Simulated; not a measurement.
**Na: an energy map of one atom**

The task, for Na: map the energy of atom 1 (Na) over a plane.

Program: an electronic-structure code. Level of theory: DFT PBEsol, scalar-relativistic, plane waves, PAW. These are calculated values, not measurements.

## 1. The structure to begin with

The structure is hexagonal, space group P6_3/mmc (No. 194). Conventional cell: a = 3.767 Å, b = 3.767 Å, c = 6.154 Å, α = 90.00°, β = 90.00°, γ = 120.00°. Na (site symmetry -6m2) has 12 Na at 3.77 Å in its first shell of neighbours.

Coordinates:

```cif
data_structure
_symmetry_space_group_name_H-M 'P 1'
_symmetry_Int_Tables_number 1
_cell_length_a 3.7670
_cell_length_b 3.7670
_cell_length_c 6.1540
_cell_angle_alpha 90.000
_cell_angle_beta 90.000
_cell_angle_gamma 120.000
_cell_volume 75.63
loop_
_atom_site_label
_atom_site_type_symbol
_atom_site_fract_x
_atom_site_fract_y
_atom_site_fract_z
_atom_site_occupancy
Na1 Na 0.33333 0.66667 0.25000 1
Na2 Na 0.66667 0.33333 0.75000 1
```

No relaxation comes first: the listed cell is the starting point.

## 2. Zero of energy

Reference values: F = -2951.7448 eV; pressure -0.29 GPa; largest force 0.000 eV/Å; gap on the mesh none (metal). It was computed beforehand with the settings of the runs below.

## 3. Next: an energy map of one atom

Atom 1 (Na) is moved by p along (0.707, 0.707, 0.000) and q along (0.000, 0.000, 1.000) (Å), all else fixed; its images in the other cells move with it. Points alike by symmetry are run once.

## 4. At p = -0.300, q = -0.300

The input, input.yaml:

```yaml
crystal:
  lattice:
    - [3.7670009976, 0.0, 0.0]
    - [-1.8835004988, 3.26231856, 0.0]
    - [0.0, 0.0, 6.154]
  atoms:
    - { symbol: Na, position: [0.2445076278, 0.6016417372, 0.2012512187] }
    - { symbol: Na, position: [0.6666666667, 0.3333333333, 0.75] }
basis:
  ecutwfc: 420
kpoints:
  mp_grid: { grid: [12, 12, 8] }
hamiltonian:
  xc: pbesol
scf:
  occupations: { method: gaussian, width: 0.15 }
output:
  forces: true
  stress: true
  eigenvalues: true
```

Started as:

```sh
> dft run input.yaml --threads 1 --pin off --max-ram 2560MiB --backend cpu --events-out ev --progress --plain --runs-dir out
```

Log (excerpt; [...] marks lines left out):

```text
Warning: RAYON_NUM_THREADS=1 ignored (pool sized by the plan → 1); use --threads N
[...]
Pseudopotentials: kind: paw
Pseudopotential: Na, paw, valence charge 9, recommended cutoff 420 eV (normal), Na.paw
Functional definition: PBEsol
[...]
Crystal: 2 atoms, lattice volume = 75.627 Å³
Basis set: ecut = 420 eV, 1473 PW (Γ), exchange–correlation on 54×54×90 points (8 copies of the dense FFT grid, shifted against one another)
Bands: 13, of which v1, the nominal top of the filled ones, is band 9 counted from 1 (8 counted from 0)
Symmetry: 2 space group operations
Space group: P-1 (ITA 2), of the structure as read, at distance tolerance 4.2e-5 Å
k-points: 580 of 1152
[...]
SCF iter   1: F=—  HF=-2951.708627 eV  |F-HF|=—  |Δ(HF+E_count)|=         —  Δρ=1.61e-3  dr2=9.40e-4  ethr=1.77e-3  ⟨swp⟩=4.1  Hψ=36552  notcnv=0
[...]
SCF iter   6: F=-2951.707209 eV  HF=-2951.707209 eV  |F-HF|=2.34e-8  |Δ(HF+E_count)|=   4.50e-7  Δρ=6.57e-6  dr2=3.15e-8  ethr=5.56e-10  ⟨swp⟩=2.9  Hψ=28490  notcnv=0
[...]
SCF converged after 6 iterations
Free energy (F): -2951.707209 eV
[...]
E sigma→0 (E₀):  -2951.702183 eV
Entropy (-TS):   -0.010052 eV (-5.026 meV/atom)
Fermi energy:    1.627611 eV
[...]
--- Forces (eV/Å), atoms counted from 1 ---
  atom   1  Na     0.04063433     0.02952787     0.21135389
  atom   2  Na    -0.04063433    -0.02952787    -0.21135389
[...]
--- Stress (GPa, compression-positive) ---
        0.007125       0.152947       0.113950
        0.152947      -0.336544       0.082535
        0.113950       0.082535      -0.024137
  P = ⅓ Tr σ = -0.1179 GPa (-1.179 kbar)
--- Band table (eV; the first three rows and the last of 580) ---
  k-point 0: bands = ["-51.1130", "-51.1103", "-23.2211", "-23.1884", "-23.1815", "-23.1797", "-23.1790", "-23.1788", "-1.6078", "2.2007", "2.5734", "11.4261", "11.5390"]
[...]
```

It took 21 s on 1 thread of Arm Neoverse V2, shared host; peak memory 0.68 GiB.

## 5. p = -0.300, q = 0.000

input.yaml: that of step 4 with these lines changed.

```diff
@@ -6,3 +6,3 @@
   atoms:
-    - { symbol: Na, position: [0.2445076278, 0.6016417372, 0.2012512187] }
+    - { symbol: Na, position: [0.2445076278, 0.6016417372, 0.25] }
     - { symbol: Na, position: [0.6666666667, 0.3333333333, 0.75] }
```

Started as:

```sh
> dft run input.yaml --threads 1 --pin off --max-ram 2560MiB --backend cpu --events-out ev --progress --plain --runs-dir out
```

Log (excerpt; [...] marks lines left out):

```text
[...]
SCF converged after 6 iterations
Free energy (F): -2951.738657 eV
[...]
E sigma→0 (E₀):  -2951.734112 eV
Entropy (-TS):   -0.009090 eV (-4.545 meV/atom)
Fermi energy:    1.623797 eV
[...]
--- Forces (eV/Å), atoms counted from 1 ---
  atom   1  Na     0.03456154     0.02514854     0.00000000
  atom   2  Na    -0.03456154    -0.02514854     0.00000000
[...]
--- Stress (GPa, compression-positive) ---
       -0.122367       0.132536       0.000000
        0.132536      -0.420651       0.000000
        0.000000       0.000000      -0.285104
  P = ⅓ Tr σ = -0.2760 GPa (-2.760 kbar)
--- Band table (eV; the first three rows and the last of 370) ---
  k-point 0: bands = ["-51.1051", "-51.1033", "-23.2078", "-23.1800", "-23.1744", "-23.1732", "-23.1729", "-23.1725", "-1.5985", "2.1718", "2.5819", "11.4617", "11.5751"]
[...]
```

Wall time 13 s (1 thread of Arm Neoverse V2, shared host); peak memory 0.54 GiB.

## 6. At p = 0.000, q = -0.300

input.yaml: that of step 5 with these lines changed.

```diff
@@ -6,3 +6,3 @@
   atoms:
-    - { symbol: Na, position: [0.2445076278, 0.6016417372, 0.25] }
+    - { symbol: Na, position: [0.3333333333, 0.6666666667, 0.2012512187] }
     - { symbol: Na, position: [0.6666666667, 0.3333333333, 0.75] }
```

Started as:

```sh
> dft run input.yaml --threads 1 --pin off --max-ram 2560MiB --backend cpu --events-out ev --progress --plain --runs-dir out
```

Log (excerpt; [...] marks lines left out):

```text
Warning: RAYON_NUM_THREADS=1 ignored (pool sized by the plan → 1); use --threads N
[...]
Pseudopotentials: kind: paw
Pseudopotential: Na, paw, valence charge 9, recommended cutoff 420 eV (normal), Na.paw
Functional definition: PBEsol
[...]
Crystal: 2 atoms, lattice volume = 75.627 Å³
Basis set: ecut = 420 eV, 1473 PW (Γ), exchange–correlation on 54×54×90 points (8 copies of the dense FFT grid, shifted against one another)
Bands: 13, of which v1, the nominal top of the filled ones, is band 9 counted from 1 (8 counted from 0)
Symmetry: 12 space group operations
Space group: P-3m1 (ITA 164), of the structure as read, at distance tolerance 4.2e-5 Å
k-points: 131 of 1152
[...]
SCF iter   1: F=—  HF=-2951.715851 eV  |F-HF|=—  |Δ(HF+E_count)|=         —  Δρ=1.62e-3  dr2=1.03e-3  ethr=1.77e-3  ⟨swp⟩=4.1  Hψ=8245  notcnv=0
[...]
SCF iter   6: F=-2951.714394 eV  HF=-2951.714394 eV  |F-HF|=4.65e-8  |Δ(HF+E_count)|=   6.28e-8  Δρ=7.95e-6  dr2=6.17e-8  ethr=5.56e-10  ⟨swp⟩=5.0  Hψ=6848  notcnv=0
[...]
SCF converged after 6 iterations
Free energy (F): -2951.714394 eV
[...]
E sigma→0 (E₀):  -2951.709369 eV
Entropy (-TS):   -0.010052 eV (-5.026 meV/atom)
Fermi energy:    1.627048 eV
[...]
--- Forces (eV/Å), atoms counted from 1 ---
  atom   1  Na     0.00000000     0.00000000     0.20412819
  atom   2  Na    -0.00000000    -0.00000000    -0.20412819
[...]
--- Stress (GPa, compression-positive) ---
       -0.138618      -0.000000      -0.000000
       -0.000000      -0.138618      -0.000000
       -0.000000       0.000000      -0.110620
  P = ⅓ Tr σ = -0.1293 GPa (-1.293 kbar)
--- Band table (eV; the first three rows and the last of 131) ---
  k-point 0: bands = ["-51.1073", "-51.1049", "-23.2126", "-23.1804", "-23.1804", "-23.1741", "-23.1739", "-23.1739", "-1.6083", "2.2011", "2.5716", "11.4579", "11.4579"]
[...]
```

Run time: 6 s. Hardware: 1 thread of Arm Neoverse V2, shared host; peak memory 0.36 GiB.

## 7. p = 0.300, q = -0.300

input.yaml: that of step 6 with these lines changed.

```diff
@@ -6,3 +6,3 @@
   atoms:
-    - { symbol: Na, position: [0.3333333333, 0.6666666667, 0.2012512187] }
+    - { symbol: Na, position: [0.4221590389, 0.7316915962, 0.2012512187] }
     - { symbol: Na, position: [0.6666666667, 0.3333333333, 0.75] }
@@ -20 +20,5 @@
   eigenvalues: true
+  write_density: true
+  write_potential: true
+  elf: true
+  volumetric_format: npy
```

Started as:

```sh
> dft run input.yaml --threads 1 --pin off --max-ram 2560MiB --backend cpu --events-out ev --progress --plain --runs-dir out
```

Log (excerpt; [...] marks lines left out):

```text
Warning: RAYON_NUM_THREADS=1 ignored (pool sized by the plan → 1); use --threads N
[...]
Pseudopotentials: kind: paw
Pseudopotential: Na, paw, valence charge 9, recommended cutoff 420 eV (normal), Na.paw
Functional definition: PBEsol
[...]
Crystal: 2 atoms, lattice volume = 75.627 Å³
Basis set: ecut = 420 eV, 1473 PW (Γ), exchange–correlation on 54×54×90 points (8 copies of the dense FFT grid, shifted against one another)
Bands: 13, of which v1, the nominal top of the filled ones, is band 9 counted from 1 (8 counted from 0)
Symmetry: 2 space group operations
Space group: P-1 (ITA 2), of the structure as read, at distance tolerance 4.2e-5 Å
k-points: 580 of 1152
[...]
SCF iter   1: F=—  HF=-2951.710199 eV  |F-HF|=—  |Δ(HF+E_count)|=         —  Δρ=1.61e-3  dr2=9.53e-4  ethr=1.77e-3  ⟨swp⟩=4.1  Hψ=36515  notcnv=0
[...]
SCF iter   6: F=-2951.708779 eV  HF=-2951.708779 eV  |F-HF|=2.23e-8  |Δ(HF+E_count)|=   4.76e-7  Δρ=6.24e-6  dr2=3.35e-8  ethr=5.56e-10  ⟨swp⟩=6.0  Hψ=44178  notcnv=0
[...]
SCF converged after 6 iterations
Free energy (F): -2951.708779 eV
[...]
E sigma→0 (E₀):  -2951.703753 eV
Entropy (-TS):   -0.010052 eV (-5.026 meV/atom)
Fermi energy:    1.627485 eV
[...]
--- Forces (eV/Å), atoms counted from 1 ---
  atom   1  Na    -0.01858050    -0.02967601     0.20972887
  atom   2  Na     0.01858050     0.02967601    -0.20972887
[...]
--- Stress (GPa, compression-positive) ---
       -0.330100      -0.190349      -0.051570
       -0.190349       0.012750      -0.082945
       -0.051570      -0.082945      -0.043311
  P = ⅓ Tr σ = -0.1202 GPa (-1.202 kbar)
--- Band table (eV; the first three rows and the last of 580) ---
  k-point 0: bands = ["-51.1117", "-51.1091", "-23.2189", "-23.1881", "-23.1800", "-23.1784", "-23.1780", "-23.1776", "-1.6079", "2.2007", "2.5729", "11.4038", "11.5619"]
[...]
```

Wall time 29 s (1 thread of Arm Neoverse V2, shared host); peak memory 0.67 GiB.

Density in a lattice plane of the grid's cell (edges 3.77 and 6.15 Å, at 0.333 of the third edge), which holds Na.

Ten even steps from '0' (0.02 e/Å³) to '9' (18.01 e/Å³):
```
00000000000000
00000000000000
00000000010000
00000000365100
00000001598300
00000000365100
00000000010000
00000000000000
00000000000000
00000000000000
00000000000000
00000000000000
00000000000000
00000000000000
00000000000000
00000000000000
00000000000000
00000000000000
00000000000000
00000000000000
```
Columns run along the first of these edges and rows up along the second, over one cell in 14 and 20 even steps from the bottom left corner. Atoms in the plane (fractional): Na at (0.67, 0.75).

ELF in the same plane.

Ten even steps from '0' (0.03) to '9' (0.61):
```
78998631000014
37986200011000
15873003798610
03762017978960
02651028835971
02651017978960
04662003899610
25774100122000
56776410000002
67777653222345
77777777666777
76555677888877
64323457888887
42111246788876
31000125788876
31000125788886
31000136899986
63212357999998
86545678888998
88878876444578
```
Columns run along the first of these edges and rows up along the second, over one cell in 14 and 20 even steps from the bottom left corner. Atoms in the plane (fractional): Na at (0.67, 0.75).

Both are smooth fields of the valence electrons: close to the nuclei they are not physical.

Outside the cores ELF peaks at 0.60 between the atoms, 2.2 Å from Na.

## 8. At p = 0.300, q = 0.000

input.yaml: that of step 7 with these lines changed.

```diff
@@ -6,3 +6,3 @@
   atoms:
-    - { symbol: Na, position: [0.4221590389, 0.7316915962, 0.2012512187] }
+    - { symbol: Na, position: [0.4221590389, 0.7316915962, 0.25] }
     - { symbol: Na, position: [0.6666666667, 0.3333333333, 0.75] }
@@ -20,5 +20 @@
   eigenvalues: true
-  write_density: true
-  write_potential: true
-  elf: true
-  volumetric_format: npy
```

Started as:

```sh
> dft run input.yaml --threads 1 --pin off --max-ram 2560MiB --backend cpu --events-out ev --progress --plain --runs-dir out
```

Log (excerpt; [...] marks lines left out):

```text
[...]
SCF converged after 6 iterations
Free energy (F): -2951.739988 eV
[...]
E sigma→0 (E₀):  -2951.735443 eV
Entropy (-TS):   -0.009090 eV (-4.545 meV/atom)
Fermi energy:    1.623689 eV
[...]
--- Forces (eV/Å), atoms counted from 1 ---
  atom   1  Na    -0.01587488    -0.02527487     0.00000000
  atom   2  Na     0.01587488     0.02527487     0.00000000
[...]
--- Stress (GPa, compression-positive) ---
       -0.414933      -0.165440       0.000000
       -0.165440      -0.117331       0.000000
        0.000000       0.000000      -0.302505
  P = ⅓ Tr σ = -0.2783 GPa (-2.783 kbar)
--- Band table (eV; the first three rows and the last of 370) ---
  k-point 0: bands = ["-51.1041", "-51.1023", "-23.2064", "-23.1794", "-23.1733", "-23.1724", "-23.1719", "-23.1715", "-1.5986", "2.1719", "2.5815", "11.4395", "11.5980"]
[...]
```

Run time: 12 s. Hardware: 1 thread of Arm Neoverse V2, shared host; peak memory 0.54 GiB.

## 9. At p = -0.300, q = -0.150

input.yaml: that of step 8 with these lines changed.

```diff
@@ -6,3 +6,3 @@
   atoms:
-    - { symbol: Na, position: [0.4221590389, 0.7316915962, 0.25] }
+    - { symbol: Na, position: [0.2445076278, 0.6016417372, 0.2256256094] }
     - { symbol: Na, position: [0.6666666667, 0.3333333333, 0.75] }
```

Started as:

```sh
> dft run input.yaml --threads 1 --pin off --max-ram 2560MiB --backend cpu --events-out ev --progress --plain --runs-dir out
```

Log (excerpt; [...] marks lines left out):

```text
Warning: RAYON_NUM_THREADS=1 ignored (pool sized by the plan → 1); use --threads N
[...]
Pseudopotentials: kind: paw
Pseudopotential: Na, paw, valence charge 9, recommended cutoff 420 eV (normal), Na.paw
Functional definition: PBEsol
[...]
Crystal: 2 atoms, lattice volume = 75.627 Å³
Basis set: ecut = 420 eV, 1473 PW (Γ), exchange–correlation on 54×54×90 points (8 copies of the dense FFT grid, shifted against one another)
Bands: 13, of which v1, the nominal top of the filled ones, is band 9 counted from 1 (8 counted from 0)
Symmetry: 2 space group operations
Space group: P-1 (ITA 2), of the structure as read, at distance tolerance 4.2e-5 Å
k-points: 580 of 1152
[...]
SCF iter   1: F=—  HF=-2951.732217 eV  |F-HF|=—  |Δ(HF+E_count)|=         —  Δρ=1.58e-3  dr2=9.05e-4  ethr=1.77e-3  ⟨swp⟩=4.1  Hψ=36520  notcnv=0
[...]
SCF iter   6: F=-2951.730832 eV  HF=-2951.730832 eV  |F-HF|=1.02e-8  |Δ(HF+E_count)|=   2.41e-7  Δρ=3.81e-6  dr2=2.14e-8  ethr=5.56e-10  ⟨swp⟩=5.2  Hψ=34238  notcnv=0
[...]
SCF converged after 6 iterations
Free energy (F): -2951.730832 eV
[...]
E sigma→0 (E₀):  -2951.726098 eV
Entropy (-TS):   -0.009469 eV (-4.734 meV/atom)
Fermi energy:    1.625167 eV
[...]
--- Forces (eV/Å), atoms counted from 1 ---
  atom   1  Na     0.03605830     0.02622508     0.10447722
  atom   2  Na    -0.03605830    -0.02622508    -0.10447722
[...]
--- Stress (GPa, compression-positive) ---
       -0.090316       0.137604       0.055754
        0.137604      -0.399868       0.040394
        0.055754       0.040394      -0.219280
  P = ⅓ Tr σ = -0.2365 GPa (-2.365 kbar)
--- Band table (eV; the first three rows and the last of 580) ---
  k-point 0: bands = ["-51.1072", "-51.1052", "-23.2112", "-23.1822", "-23.1763", "-23.1750", "-23.1745", "-23.1743", "-1.6009", "2.1790", "2.5797", "11.4527", "11.5659"]
[...]
```

Run time: 19 s. Hardware: 1 thread of Arm Neoverse V2, shared host; peak memory 0.68 GiB.

## 10. p = -0.150, q = -0.300

input.yaml: that of step 9 with these lines changed.

```diff
@@ -6,3 +6,3 @@
   atoms:
-    - { symbol: Na, position: [0.2445076278, 0.6016417372, 0.2256256094] }
+    - { symbol: Na, position: [0.2889204805, 0.6341542019, 0.2012512187] }
     - { symbol: Na, position: [0.6666666667, 0.3333333333, 0.75] }
```

Started as:

```sh
> dft run input.yaml --threads 1 --pin off --max-ram 2560MiB --backend cpu --events-out ev --progress --plain --runs-dir out
```

Log (excerpt; [...] marks lines left out):

```text
Warning: RAYON_NUM_THREADS=1 ignored (pool sized by the plan → 1); use --threads N
[...]
Pseudopotentials: kind: paw
Pseudopotential: Na, paw, valence charge 9, recommended cutoff 420 eV (normal), Na.paw
Functional definition: PBEsol
[...]
Crystal: 2 atoms, lattice volume = 75.627 Å³
Basis set: ecut = 420 eV, 1473 PW (Γ), exchange–correlation on 54×54×90 points (8 copies of the dense FFT grid, shifted against one another)
Bands: 13, of which v1, the nominal top of the filled ones, is band 9 counted from 1 (8 counted from 0)
Symmetry: 2 space group operations
Space group: P-1 (ITA 2), of the structure as read, at distance tolerance 4.2e-5 Å
k-points: 580 of 1152
[...]
SCF iter   1: F=—  HF=-2951.714112 eV  |F-HF|=—  |Δ(HF+E_count)|=         —  Δρ=1.62e-3  dr2=9.97e-4  ethr=1.77e-3  ⟨swp⟩=4.1  Hψ=36505  notcnv=0
[...]
SCF iter   6: F=-2951.712672 eV  HF=-2951.712672 eV  |F-HF|=3.62e-8  |Δ(HF+E_count)|=   7.57e-8  Δρ=6.94e-6  dr2=5.29e-8  ethr=5.56e-10  ⟨swp⟩=4.8  Hψ=28541  notcnv=0
[...]
SCF converged after 6 iterations
Free energy (F): -2951.712672 eV
[...]
E sigma→0 (E₀):  -2951.707646 eV
Entropy (-TS):   -0.010052 eV (-5.026 meV/atom)
Fermi energy:    1.627188 eV
[...]
--- Forces (eV/Å), atoms counted from 1 ---
  atom   1  Na     0.01803985     0.01522227     0.20585375
  atom   2  Na    -0.01803985    -0.01522227    -0.20585375
[...]
--- Stress (GPa, compression-positive) ---
       -0.056316       0.083752       0.050463
        0.083752      -0.233356       0.042498
        0.050463       0.042498      -0.089926
  P = ⅓ Tr σ = -0.1265 GPa (-1.265 kbar)
--- Band table (eV; the first three rows and the last of 580) ---
  k-point 0: bands = ["-51.1086", "-51.1061", "-23.2146", "-23.1833", "-23.1795", "-23.1754", "-23.1751", "-23.1749", "-1.6082", "2.2010", "2.5720", "11.4335", "11.4947"]
[...]
```

It took 19 s on 1 thread of Arm Neoverse V2, shared host; peak memory 0.68 GiB.

## 11. At p = -0.150, q = 0.000

input.yaml: that of step 10 with these lines changed.

```diff
@@ -6,3 +6,3 @@
   atoms:
-    - { symbol: Na, position: [0.2889204805, 0.6341542019, 0.2012512187] }
+    - { symbol: Na, position: [0.2889204805, 0.6341542019, 0.25] }
     - { symbol: Na, position: [0.6666666667, 0.3333333333, 0.75] }
```

Started as:

```sh
> dft run input.yaml --threads 1 --pin off --max-ram 2560MiB --backend cpu --events-out ev --progress --plain --runs-dir out
```

Log (excerpt; [...] marks lines left out):

```text
[...]
SCF converged after 6 iterations
Free energy (F): -2951.743308 eV
[...]
E sigma→0 (E₀):  -2951.738763 eV
Entropy (-TS):   -0.009090 eV (-4.545 meV/atom)
Fermi energy:    1.623430 eV
[...]
--- Forces (eV/Å), atoms counted from 1 ---
  atom   1  Na     0.01536167     0.01297422     0.00000000
  atom   2  Na    -0.01536167    -0.01297422     0.00000000
[...]
--- Stress (GPa, compression-positive) ---
       -0.176733       0.072649       0.000000
        0.072649      -0.330428       0.000000
        0.000000       0.000000      -0.345006
  P = ⅓ Tr σ = -0.2841 GPa (-2.841 kbar)
--- Band table (eV; the first three rows and the last of 370) ---
  k-point 0: bands = ["-51.1016", "-51.0999", "-23.2029", "-23.1756", "-23.1727", "-23.1698", "-23.1695", "-23.1694", "-1.5988", "2.1722", "2.5806", "11.4692", "11.5306"]
[...]
```

Wall time 16 s (1 thread of Arm Neoverse V2, shared host); peak memory 0.54 GiB.

## 12. p = 0.000, q = -0.150

input.yaml: that of step 11 with these lines changed.

```diff
@@ -6,3 +6,3 @@
   atoms:
-    - { symbol: Na, position: [0.2889204805, 0.6341542019, 0.25] }
+    - { symbol: Na, position: [0.3333333333, 0.6666666667, 0.2256256094] }
     - { symbol: Na, position: [0.6666666667, 0.3333333333, 0.75] }
```

Started as:

```sh
> dft run input.yaml --threads 1 --pin off --max-ram 2560MiB --backend cpu --events-out ev --progress --plain --runs-dir out
```

Log (excerpt; [...] marks lines left out):

```text
[...]
SCF converged after 6 iterations
Free energy (F): -2951.737213 eV
[...]
E sigma→0 (E₀):  -2951.732479 eV
Entropy (-TS):   -0.009469 eV (-4.734 meV/atom)
Fermi energy:    1.624659 eV
[...]
--- Forces (eV/Å), atoms counted from 1 ---
  atom   1  Na     0.00000000    -0.00000000     0.10096124
  atom   2  Na    -0.00000000     0.00000000    -0.10096124
[...]
--- Stress (GPa, compression-positive) ---
       -0.220914      -0.000000      -0.000000
       -0.000000      -0.220914      -0.000000
       -0.000000       0.000000      -0.299988
  P = ⅓ Tr σ = -0.2473 GPa (-2.473 kbar)
--- Band table (eV; the first three rows and the last of 131) ---
  k-point 0: bands = ["-51.1023", "-51.1005", "-23.2044", "-23.1751", "-23.1751", "-23.1700", "-23.1700", "-23.1700", "-1.6013", "2.1796", "2.5780", "11.4846", "11.4846"]
[...]
```

Run time: 4.6 s. Hardware: 1 thread of Arm Neoverse V2, shared host; peak memory 0.37 GiB.

## 13. At p = 0.150, q = -0.300

input.yaml: that of step 12 with these lines changed.

```diff
@@ -6,3 +6,3 @@
   atoms:
-    - { symbol: Na, position: [0.3333333333, 0.6666666667, 0.2256256094] }
+    - { symbol: Na, position: [0.3777461861, 0.6991791314, 0.2012512187] }
     - { symbol: Na, position: [0.6666666667, 0.3333333333, 0.75] }
```

Started as:

```sh
> dft run input.yaml --threads 1 --pin off --max-ram 2560MiB --backend cpu --events-out ev --progress --plain --runs-dir out
```

Log (excerpt; [...] marks lines left out):

```text
[...]
SCF converged after 6 iterations
Free energy (F): -2951.712871 eV
[...]
E sigma→0 (E₀):  -2951.707846 eV
Entropy (-TS):   -0.010052 eV (-5.026 meV/atom)
Fermi energy:    1.627172 eV
[...]
--- Forces (eV/Å), atoms counted from 1 ---
  atom   1  Na    -0.01241416    -0.01523173     0.20564879
  atom   2  Na     0.01241416     0.01523173    -0.20564879
[...]
--- Stress (GPa, compression-positive) ---
       -0.232564      -0.093262      -0.034560
       -0.093262      -0.055577      -0.042524
       -0.034560      -0.042524      -0.092357
  P = ⅓ Tr σ = -0.1268 GPa (-1.268 kbar)
--- Band table (eV; the first three rows and the last of 580) ---
  k-point 0: bands = ["-51.1085", "-51.1060", "-23.2143", "-23.1834", "-23.1793", "-23.1752", "-23.1750", "-23.1747", "-1.6082", "2.2010", "2.5720", "11.4278", "11.5005"]
[...]
```

Wall time 19 s (1 thread of Arm Neoverse V2, shared host); peak memory 0.68 GiB.

(Part 1 of 2 ends here.)
